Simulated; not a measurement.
# The cluster Na8F8: single points with varied inputs

Aim: run the cluster Na8F8 under a spread of inputs, and see what each costs and gives.

Program: an electronic-structure code, Gaussian basis. Level of theory: the settings change from run to run. These are calculated values, not measurements.

5 further runs of the same task are left out: 5 that didn't finish. Runs told in other sessions of the task aren't counted.

### Step 1. The geometry

An earlier r2SCAN-D4/def2-SVP relaxation fixed the geometry.

16 atoms, charge 0, spin multiplicity 1.

Atoms are counted from 1 here; the program's logs count them from 0.

Bond lengths: Na1–F2 2.136 Å, Na1–F5 2.122 Å, Na1–F9 2.123 Å, F2–Na3 2.144 Å, F2–Na6 2.265 Å, F2–Na10 2.257 Å, Na3–F4 2.145 Å, Na3–F7 2.256 Å, Na3–F11 2.266 Å, F4–Na8 2.123 Å, F4–Na12 2.123 Å, F5–Na6 2.145 Å, F5–Na13 2.123 Å, Na6–F7 2.144 Å, Na6–F14 2.257 Å, F7–Na8 2.136 Å, F7–Na15 2.266 Å, Na8–F16 2.122 Å and more. Angles: F2–Na1–F5 93.3°, F2–Na1–F9 93.1°, F5–Na1–F9 91.7°, Na1–F2–Na3 175.2°, Na1–F2–Na6 87.0°, Na1–F2–Na10 87.1°, Na3–F2–Na6 89.4°, Na3–F2–Na10 89.6°, Na6–F2–Na10 88.6°, F2–Na3–F4 179.5°, F2–Na3–F7 90.6°, F2–Na3–F11 90.4°, F4–Na3–F7 89.3°, F4–Na3–F11 89.2°, F7–Na3–F11 91.5°, Na3–F4–Na8 90.4°, Na3–F4–Na12 90.5°, Na8–F4–Na12 88.3° and more.

As a file:

```csv
atom,x (Å),y (Å),z (Å)
Na1,-1.05099,-1.04369,-3.19721
F2,-1.14586,-1.14391,-1.06547
Na3,-1.12007,-1.11078,1.07775
F4,-1.07650,-1.07360,3.22169
F5,-1.07706,1.07843,-3.21980
Na6,-1.11263,1.12126,-1.07580
F7,-1.14336,1.14555,1.06743
Na8,-1.04019,1.04913,3.19890
F9,1.07164,-1.07966,-3.22130
Na10,1.11055,-1.12168,-1.07726
F11,1.14532,-1.14520,1.06594
Na12,1.04574,-1.04777,3.19759
Na13,1.04551,1.04236,-3.19944
F14,1.14379,1.14355,-1.06789
Na15,1.12206,1.11101,1.07543
F16,1.08201,1.07499,3.21945
```

### Step 2. LC-wPBE/6-31G*

Options: relativity set to none.

The input, in.yaml:

```yaml
crystal:
  periodic: [false, false, false]
  atoms:
    - {symbol: Na, position_ang: [-1.050994, -1.043688, -3.197209]}
    - {symbol: F, position_ang: [-1.145856, -1.143914, -1.065465]}
    - {symbol: Na, position_ang: [-1.120066, -1.110782, 1.077752]}
    - {symbol: F, position_ang: [-1.076498, -1.073601, 3.221692]}
    - {symbol: F, position_ang: [-1.077063, 1.078430, -3.219797]}
    - {symbol: Na, position_ang: [-1.112626, 1.121260, -1.075796]}
    - {symbol: F, position_ang: [-1.143362, 1.145553, 1.067426]}
    - {symbol: Na, position_ang: [-1.040192, 1.049129, 3.198904]}
    - {symbol: F, position_ang: [1.071641, -1.079664, -3.221304]}
    - {symbol: Na, position_ang: [1.110553, -1.121681, -1.077265]}
    - {symbol: F, position_ang: [1.145316, -1.145201, 1.065935]}
    - {symbol: Na, position_ang: [1.045740, -1.047772, 3.197586]}
    - {symbol: Na, position_ang: [1.045514, 1.042361, -3.199442]}
    - {symbol: F, position_ang: [1.143795, 1.143552, -1.067894]}
    - {symbol: Na, position_ang: [1.122055, 1.111014, 1.075426]}
    - {symbol: F, position_ang: [1.082011, 1.074985, 3.219451]}
basis:
  gaussian: {orbitals: "6-31G*"}
hamiltonian: {xc: {name: LC-wPBE}, pseudopotentials: {relativity: none}}
scf: {omitted_lower_state_checks: [starts]}
output: {forces: true}
```

Command:

```bash
$ dft run in.yaml --threads 4 --pin off --events-out ev --progress --plain --max-ram 6963MiB
```

The log of the run (excerpt; [...] marks lines left out):

```text
Functional definition: LC-wPBE
  name "LC-wPBE"
  cite "Vydrov & Scuseria, J. Chem. Phys. 125, 234109 (2006) doi:10.1063/1.2409292"
  cite "Heyd & Scuseria, J. Chem. Phys. 120, 7274 (2004) doi:10.1063/1.1668634"
  cite "Ernzerhof & Perdew, J. Chem. Phys. 109, 3313 (1998) doi:10.1063/1.476928"
  cite "Perdew, Burke & Ernzerhof, Phys. Rev. Lett. 77, 3865 (1996) doi:10.1103/PhysRevLett.77.3865"
  parent pbe
[...]
2624 factors; their error is unknown
1128 factors; integrals over basis functions are off by at most 2.5e-5 eV
[...]
mean field -57062.07301230 eV, -2096.9925051396 hartree, gradient 1.7e-5 eV, S^2 0.000000; 0 other end points of the search recorded, 0 dependent functions left out
[...]
reference -57062.07301235 eV, -2096.9925051415 hartree; 80, 80 occupied and 192, 192 virtual orbitals, 2624 factors
Total energy: -57062.07301235 eV, -2096.9925051415 hartree
Atom 0 at    -1.050994    -1.043688    -3.197209 Å, force    -0.071657    -0.072042    -0.039983 eV/Å
Atom 1 at    -1.145856    -1.143914    -1.065465 Å, force    -0.104937    -0.092068    -0.006489 eV/Å
Atom 2 at    -1.120066    -1.110782     1.077752 Å, force    -0.011233    -0.024966     0.009680 eV/Å
Atom 3 at    -1.076498    -1.073601     3.221692 Å, force    -0.158563    -0.157216     0.130428 eV/Å
Atom 4 at    -1.077063     1.078430    -3.219797 Å, force    -0.158626     0.159905    -0.131010 eV/Å
Atom 5 at    -1.112626     1.121260    -1.075796 Å, force    -0.023543     0.010291    -0.010689 eV/Å
Atom 6 at    -1.143362     1.145553     1.067426 Å, force    -0.090499     0.104188     0.007561 eV/Å
Atom 7 at    -1.040192     1.049129     3.198904 Å, force    -0.072483     0.071737     0.041011 eV/Å
Atom 8 at     1.071641    -1.079664    -3.221304 Å, force     0.157822    -0.160476    -0.130696 eV/Å
Atom 9 at     1.110553    -1.121681    -1.077265 Å, force     0.023843    -0.010027    -0.011007 eV/Å
Atom 10 at     1.145316    -1.145201     1.065935 Å, force     0.090425    -0.104403     0.007412 eV/Å
Atom 11 at     1.045740    -1.047772     3.197586 Å, force     0.072192    -0.071697     0.040952 eV/Å
Atom 12 at     1.045514     1.042361    -3.199442 Å, force     0.071832     0.072581    -0.039965 eV/Å
Atom 13 at     1.143795     1.143552    -1.067894 Å, force     0.105277     0.091641    -0.006457 eV/Å
Atom 14 at     1.122055     1.111014     1.075426 Å, force     0.010943     0.025558     0.009174 eV/Å
Atom 15 at     1.082011     1.074985     3.219451 Å, force     0.159208     0.156997     0.130078 eV/Å
Dipole moment:    -0.000015    -0.000210    -0.000093 e Å
Checks for a lower state left out: starts
```

Wall time 21 s (4 threads of Arm Neoverse V2, shared host); peak memory 1.3 GiB.

Largest force 0.261 eV/Å, dipole 0.00 D.

### Step 3. B97M-V/pcseg-2

Set apart from the defaults: the search for lower states set to light.

Changes to in.yaml since step 2:

```diff
@@ -20,5 +20,5 @@
 basis:
-  gaussian: {orbitals: "6-31G*"}
-hamiltonian: {xc: {name: LC-wPBE}, pseudopotentials: {relativity: none}}
-scf: {omitted_lower_state_checks: [starts]}
+  gaussian: {orbitals: pcseg-2}
+hamiltonian: {xc: {name: B97M-V}}
+scf: {lower_state_search: light}
 output: {forces: true}
```

The command is unchanged.

The log of the run (excerpt; [...] marks lines left out):

```text
Functional definition: B97M-V
  name "B97M-V"
  cite "Mardirossian & Head-Gordon, J. Chem. Phys. 142, 074111 (2015) doi:10.1063/1.4907719"
  cite "Becke, J. Chem. Phys. 107, 8554 (1997) doi:10.1063/1.475007"
  cite "Vydrov & Van Voorhis, J. Chem. Phys. 133, 244103 (2010) doi:10.1063/1.3521275"
  # Of w^i u^j: cxij and so on, Table III.
[...]
  gx(w, u) = cx00 + cx01*u + cx02*u^2 + (cx10 + cx11*u)*w
  gss(w, u) = css00 + css02*u^2 + css10*w + (css32*w^3 + css42*w^4)*u^2
  gos(w, u) = cos00 + cos01*u + cos03*u^3 + cos10*w + cos32*w^3*u^2
[...]
      + integral(e_c_pw_mod_opposite_spin*gos(b97_w_opposite, b97_u_opposite)) + vv10(b, c)
2864 factors; their error is unknown
[...]
mean field -57082.13384611 eV, -2097.7297271845 hartree, gradient 1.6e-5 eV, S^2 0.000000; 0 other end points of the search recorded, 0 dependent functions left out
[...]
Atom 6 at    -1.143362     1.145553     1.067426 Å, force    -0.026526     0.039557     0.007700 eV/Å
Atom 7 at    -1.040192     1.049129     3.198904 Å, force    -0.080653     0.079852     0.068568 eV/Å
Atom 8 at     1.071641    -1.079664    -3.221304 Å, force     0.109232    -0.111752    -0.099445 eV/Å
Atom 9 at     1.110553    -1.121681    -1.077265 Å, force     0.043361    -0.030310    -0.006499 eV/Å
Atom 10 at     1.145316    -1.145201     1.065935 Å, force     0.026445    -0.039758     0.007644 eV/Å
Atom 11 at     1.045740    -1.047772     3.197586 Å, force     0.080424    -0.079794     0.068483 eV/Å
Atom 12 at     1.045514     1.042361    -3.199442 Å, force     0.079897     0.080770    -0.067570 eV/Å
Atom 13 at     1.143795     1.143552    -1.067894 Å, force     0.040559     0.027535    -0.006620 eV/Å
Atom 14 at     1.122055     1.111014     1.075426 Å, force     0.031144     0.044955     0.004702 eV/Å
Atom 15 at     1.082011     1.074985     3.219451 Å, force     0.110488     0.108392     0.098938 eV/Å
Dipole moment:    -0.000017    -0.000209    -0.000097 e Å
```

It took 75 s on 4 threads of Arm Neoverse V2, shared host; peak memory 1.6 GiB.

Largest force 0.186 eV/Å, dipole 0.00 D.

### Step 4. SVWN5/ANO-RCC-VTZP

Changes to in.yaml since step 3:

```diff
@@ -20,5 +20,4 @@
 basis:
-  gaussian: {orbitals: pcseg-2}
-hamiltonian: {xc: {name: B97M-V}}
-scf: {lower_state_search: light}
+  gaussian: {orbitals: ANO-RCC-VTZP}
+hamiltonian: {xc: {name: SVWN5}}
 output: {forces: true}
```

Same command.

The log of the run (excerpt; [...] marks lines left out):

```text
Functional definition: SVWN5
  name "SVWN5"
  cite "Dirac, Proc. Camb. Phil. Soc. 26, 376 (1930) doi:10.1017/S0305004100016108"
  cite "Slater, Phys. Rev. 81, 385 (1951) doi:10.1103/PhysRev.81.385"
  cite "Vosko, Wilk & Nusair, Can. J. Phys. 58, 1200 (1980) doi:10.1139/p80-159"
[...]
4472 factors; their error is unknown
[...]
mean field -56847.05325556 eV, -2089.0906748251 hartree, gradient 4.3e-5 eV, S^2 0.000000; 0 other end points of the search recorded, 0 dependent functions left out
[...]
reference -56847.05351706 eV, -2089.0906844352 hartree; 80, 80 occupied and 432, 432 virtual orbitals, 4472 factors
Total energy: -56847.05351706 eV, -2089.0906844352 hartree
Relativity: scalar
Atom 0 at    -1.050994    -1.043688    -3.197209 Å, force     0.068052     0.066759     0.082084 eV/Å
Atom 1 at    -1.145856    -1.143914    -1.065465 Å, force     0.075190     0.085556    -0.007624 eV/Å
[...]
Atom 6 at    -1.143362     1.145553     1.067426 Å, force     0.086933    -0.075857     0.008283 eV/Å
Atom 7 at    -1.040192     1.049129     3.198904 Å, force     0.066167    -0.067896    -0.081382 eV/Å
Atom 8 at     1.071641    -1.079664    -3.221304 Å, force    -0.031788     0.030025     0.040384 eV/Å
Atom 9 at     1.110553    -1.121681    -1.077265 Å, force    -0.080355     0.092728    -0.007058 eV/Å
Atom 10 at     1.145316    -1.145201     1.065935 Å, force    -0.087028     0.075688     0.008377 eV/Å
Atom 11 at     1.045740    -1.047772     3.197586 Å, force    -0.066626     0.067882    -0.081275 eV/Å
Atom 12 at     1.045514     1.042361    -3.199442 Å, force    -0.067705    -0.066208     0.082373 eV/Å
Atom 13 at     1.143795     1.143552    -1.067894 Å, force    -0.074841    -0.085984    -0.007240 eV/Å
Atom 14 at     1.122055     1.111014     1.075426 Å, force    -0.091861    -0.078788     0.005606 eV/Å
Atom 15 at     1.082011     1.074985     3.219451 Å, force    -0.031322    -0.032715    -0.040639 eV/Å
Dipole moment:    -0.000019    -0.000199    -0.000096 e Å
```

It took 47 s on 4 threads of Arm Neoverse V2, shared host; peak memory 3.7 GiB.

Largest force 0.126 eV/Å, dipole 0.00 D.

### Step 5. All runs side by side

```csv
level,charge,multiplicity,geometry,functions,energy (eV),time
LC-wPBE/6-31G*,0,1,relaxed,272,-57062.073,21 s
B97M-V/pcseg-2,0,1,relaxed,392,-57082.134,75 s
SVWN5/ANO-RCC-VTZP,0,1,relaxed,512,-56847.054,47 s
```

### Step 6. Results

| quantity | value |
| --- | --- |
| runs | 3 |
| quickest | LC-wPBE/6-31G*, 21 s |
| slowest | B97M-V/pcseg-2, 75 s |
| spread of total energies, same state and geometry | 235.1 eV |
| dipole, same state and geometry | 0.00 to 0.00 D |

What this shows: Run time spans a factor of 4, from LC-wPBE/6-31G* to B97M-V/pcseg-2. Total energies at one charge and spin differ by 235 eV between levels, so only differences within one level mean anything. Some of these runs are scalar-relativistic and others not, which shifts the totals of all-electron atoms past neon by several eV an atom and more; core potentials, where a basis has them, take the core out of the total altogether. At the r2SCAN-D4/def2-SVP geometry and in the same state, the sound runs without point charges leave forces up to 0.26 eV/Å (LC-wPBE/6-31G*).
